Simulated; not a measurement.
# The first electron to leave Bh¹³⁺

Bh¹³⁺ stands in [Hg] 5f(5/2: 6, 7/2: 6) 6p(1/2: 2, 3/2: 0). From which sub-shell is an electron easiest to take? Each removal is a run of its own. The parent's configuration is the lowest that an earlier search found at this level.

Program: a radial shooting solver on a logarithmic mesh, Libxc functionals. Level of theory: Dirac Kohn-Sham, relativistic LDA (MacDonald-Vosko exchange, VWN5 correlation), spin-unpolarised, spherical densities, finite nucleus. These are calculated values, not measurements, unless marked.

2 further runs of the same task are left out: 2 set aside as unsound or not needed.

## (1) What is computed

| Item | Value |
| --- | --- |
| element | bohrium (Z = 107) |
| charge | +13 |
| electrons | 94 |
| configuration | [Hg] 5f(5/2: 6, 7/2: 6) 6p(1/2: 2, 3/2: 0) |
| nuclear rms radius | 5.9733 fm |

In the logs a row gives level, spin channel, occupation and eigenvalue; Etot, Ekin, Encl (electron-nucleus), Eh (Hartree) and Exc are energies, all in hartree; err is the last residual, it the number of iterations.

A shell typed twice in an input gives the lower j, then the higher j.

## (2) The parent, Bh¹³⁺

The parent was computed earlier with the same settings: E = -41600.820911 hartree. Its outer levels (eV):

```tsv
level	occupation	energy (eV)
5p3/2	4	-574.64
5d3/2	4	-437.47
5d5/2	6	-414.56
6s1/2	2	-302.66
6p1/2	2	-268.33
5f5/2	6	-253.50
5f7/2	6	-248.80
6p3/2	0	-230.81
```

## (3) Remove 5f7/2: [Hg] 5f(5/2: 6, 7/2: 5) 6p(1/2: 2, 3/2: 0)

Input:

```text
Z 107
configuration [Hg] 5f6 5f5 6p2 6p0
relativity Dirac
functional lda_x_rel,vwn5
spin unpolarised
j_filling energy
nucleus finite rms 5.9733 fm
c 137.035999084
```

Output:

```text
1s1/2   1   2.0000       -6174.78726919
2s1/2   1   2.0000       -1235.32803217
2p1/2   1   2.0000       -1200.74436162
2p3/2   1   4.0000        -898.21577473
3s1/2   1   2.0000        -333.71495975
3p1/2   1   2.0000        -317.23656728
3p3/2   1   4.0000        -244.73032114
3d3/2   1   4.0000        -219.09758921
3d5/2   1   6.0000        -205.89964278
4s1/2   1   2.0000         -99.35853186
4p1/2   1   2.0000         -91.45451935
4p3/2   1   4.0000         -71.13498500
4d3/2   1   4.0000         -58.79984492
4d5/2   1   6.0000         -55.33577129
4f5/2   1   6.0000         -39.01638506
4f7/2   1   8.0000         -38.01163144
5s1/2   1   2.0000         -31.31742472
5p1/2   1   2.0000         -27.87336567
5p3/2   1   4.0000         -22.17683102
5d3/2   1   4.0000         -17.12141590
5d5/2   1   6.0000         -16.27016586
5f5/2   1   6.0000         -10.30650105
5f7/2   1   5.0000         -10.12774972
6s1/2   1   2.0000         -12.00393419
6p1/2   1   2.0000         -10.71717454
6p3/2   1   0.0000          -9.27054023
Etot -41591.18763212893
Ekin 56260.399673347165
Encl -111562.59137444454
Eh 14197.457971166034
Exc -486.45390219758485
err 6.599363582735058e-09
it 15
```

E − E(parent) = 262.13 eV.

## (4) Remove 5f5/2: [Hg] 5f(5/2: 5, 7/2: 6) 6p(1/2: 2, 3/2: 0)

Settings, as their differences from step 3:

```diff
@@ -1,3 +1,3 @@
 Z 107
-configuration [Hg] 5f6 5f5 6p2 6p0
+configuration [Hg] 5f5 5f6 6p2 6p0
 relativity Dirac
```

Output:

```text
1s1/2   1   2.0000       -6174.80399404
2s1/2   1   2.0000       -1235.34539030
2p1/2   1   2.0000       -1200.76158971
2p3/2   1   4.0000        -898.23314320
3s1/2   1   2.0000        -333.73092586
3p1/2   1   2.0000        -317.25279984
3p3/2   1   4.0000        -244.74577505
3d3/2   1   4.0000        -219.11383129
3d5/2   1   6.0000        -205.91569947
4s1/2   1   2.0000         -99.37157286
4p1/2   1   2.0000         -91.46759925
4p3/2   1   4.0000         -71.14787213
4d3/2   1   4.0000         -58.81276463
4d5/2   1   6.0000         -55.34863348
4f5/2   1   6.0000         -39.02925790
4f7/2   1   8.0000         -38.02444319
5s1/2   1   2.0000         -31.32781695
5p1/2   1   2.0000         -27.88356952
5p3/2   1   4.0000         -22.18547545
5d3/2   1   4.0000         -17.12943248
5d5/2   1   6.0000         -16.27774931
5f5/2   1   5.0000         -10.31270740
5f7/2   1   6.0000         -10.13376103
6s1/2   1   2.0000         -12.00728814
6p1/2   1   2.0000         -10.72019219
6p3/2   1   0.0000          -9.27282943
Etot -41591.00878327842
Ekin 56259.912997622334
Encl -111560.836597211
Eh 14196.345270601629
Exc -486.4304542913774
err 6.829210562901813e-09
it 15
```

E − E(parent) = 267.00 eV.

## (5) Remove 6p1/2: [Hg] 5f(5/2: 6, 7/2: 6) 6p(1/2: 1, 3/2: 0)

Settings, as their differences from step 4:

```diff
@@ -1,3 +1,3 @@
 Z 107
-configuration [Hg] 5f5 5f6 6p2 6p0
+configuration [Hg] 5f6 5f6 6p1 6p0
 relativity Dirac
```

Output:

```text
1s1/2   1   2.0000       -6174.67449439
2s1/2   1   2.0000       -1235.15300677
2p1/2   1   2.0000       -1200.58211304
2p3/2   1   4.0000        -898.03651129
3s1/2   1   2.0000        -333.49653322
3p1/2   1   2.0000        -317.02151943
3p3/2   1   4.0000        -244.51054384
3d3/2   1   4.0000        -218.87970974
3d5/2   1   6.0000        -205.67995435
4s1/2   1   2.0000         -99.14891785
4p1/2   1   2.0000         -91.24493587
4p3/2   1   4.0000         -70.92898207
4d3/2   1   4.0000         -58.59276448
4d5/2   1   6.0000         -55.12949409
4f5/2   1   6.0000         -38.80408234
4f7/2   1   8.0000         -37.79989981
5s1/2   1   2.0000         -31.12956349
5p1/2   1   2.0000         -27.68769866
5p3/2   1   4.0000         -22.00707069
5d3/2   1   4.0000         -16.96042058
5d5/2   1   6.0000         -16.11481512
5f5/2   1   6.0000         -10.17313211
5f7/2   1   6.0000          -9.99734572
6s1/2   1   2.0000         -11.92268383
6p1/2   1   1.0000         -10.64349377
6p3/2   1   0.0000          -9.21394424
Etot -41590.56968096438
Ekin 56253.40683906899
Encl -111571.75631180094
Eh 14214.647849293244
Exc -486.8680575256739
err 3.7290970199451205e-09
it 15
```

E − E(parent) = 278.95 eV.

## (6) Remove 6s1/2: [Xe] 4f14 5d10 5f(5/2: 6, 7/2: 6) 6s1 6p(1/2: 2, 3/2: 0)

Settings, as their differences from step 5:

```diff
@@ -1,3 +1,3 @@
 Z 107
-configuration [Hg] 5f6 5f6 6p1 6p0
+configuration [Xe] 4f14 5d10 5f6 5f6 6s1 6p2 6p0
 relativity Dirac
```

Output:

```text
1s1/2   1   2.0000       -6174.69561149
2s1/2   1   2.0000       -1235.18069490
2p1/2   1   2.0000       -1200.60694138
2p3/2   1   4.0000        -898.06358597
3s1/2   1   2.0000        -333.52686352
3p1/2   1   2.0000        -317.05113954
3p3/2   1   4.0000        -244.54088011
3d3/2   1   4.0000        -218.90994280
3d5/2   1   6.0000        -205.71034838
4s1/2   1   2.0000         -99.18065425
4p1/2   1   2.0000         -91.27647528
4p3/2   1   4.0000         -70.96065141
4d3/2   1   4.0000         -58.62444784
4d5/2   1   6.0000         -55.16118798
4f5/2   1   6.0000         -38.83583746
4f7/2   1   8.0000         -37.83166423
5s1/2   1   2.0000         -31.16019663
5p1/2   1   2.0000         -27.71814077
5p3/2   1   4.0000         -22.03645251
5d3/2   1   4.0000         -16.98894946
5d5/2   1   6.0000         -16.14283662
5f5/2   1   6.0000         -10.19849018
5f7/2   1   6.0000         -10.02236777
6s1/2   1   1.0000         -11.94145716
6p1/2   1   2.0000         -10.66101468
6p3/2   1   0.0000          -9.22843700
Etot -41589.289865268955
Ekin 56251.32797362497
Encl -111565.74589065977
Eh 14211.932455394071
Exc -486.80440362821764
err 3.5475574766999485e-09
it 15
```

E − E(parent) = 313.78 eV.

## (7) Results

```tsv
case	final configuration	Δ-SCF (eV)	−ε of the level emptied (eV)
remove 5f7/2	[Hg] 5f(5/2: 6, 7/2: 5) 6p(1/2: 2, 3/2: 0)	262.13	248.80
remove 5f5/2	[Hg] 5f(5/2: 5, 7/2: 6) 6p(1/2: 2, 3/2: 0)	267.00	253.50
remove 6p1/2	[Hg] 5f(5/2: 6, 7/2: 6) 6p(1/2: 1, 3/2: 0)	278.95	268.33
remove 6s1/2	[Xe] 4f14 5d10 5f(5/2: 6, 7/2: 6) 6s1 6p(1/2: 2, 3/2: 0)	313.78	302.66
```

**Reading.** The 5f7/2 electron leaves first, at 262.13 eV; the next cheapest, 5f5/2, costs 267.00 eV. 5f7/2 is also the highest occupied level of the parent. NIST lists 281 eV (theoretical); its ground configuration differs from the one found lowest here for the parent and the ion. Spin polarisation and multiplet splitting are left out, so open shells lie too high by an amount that depends on their filling.

Run times: 5 timed runs behind this took 0.2 to 0.21 s of wall time each (median 0.21 s), on one thread (processor not recorded).
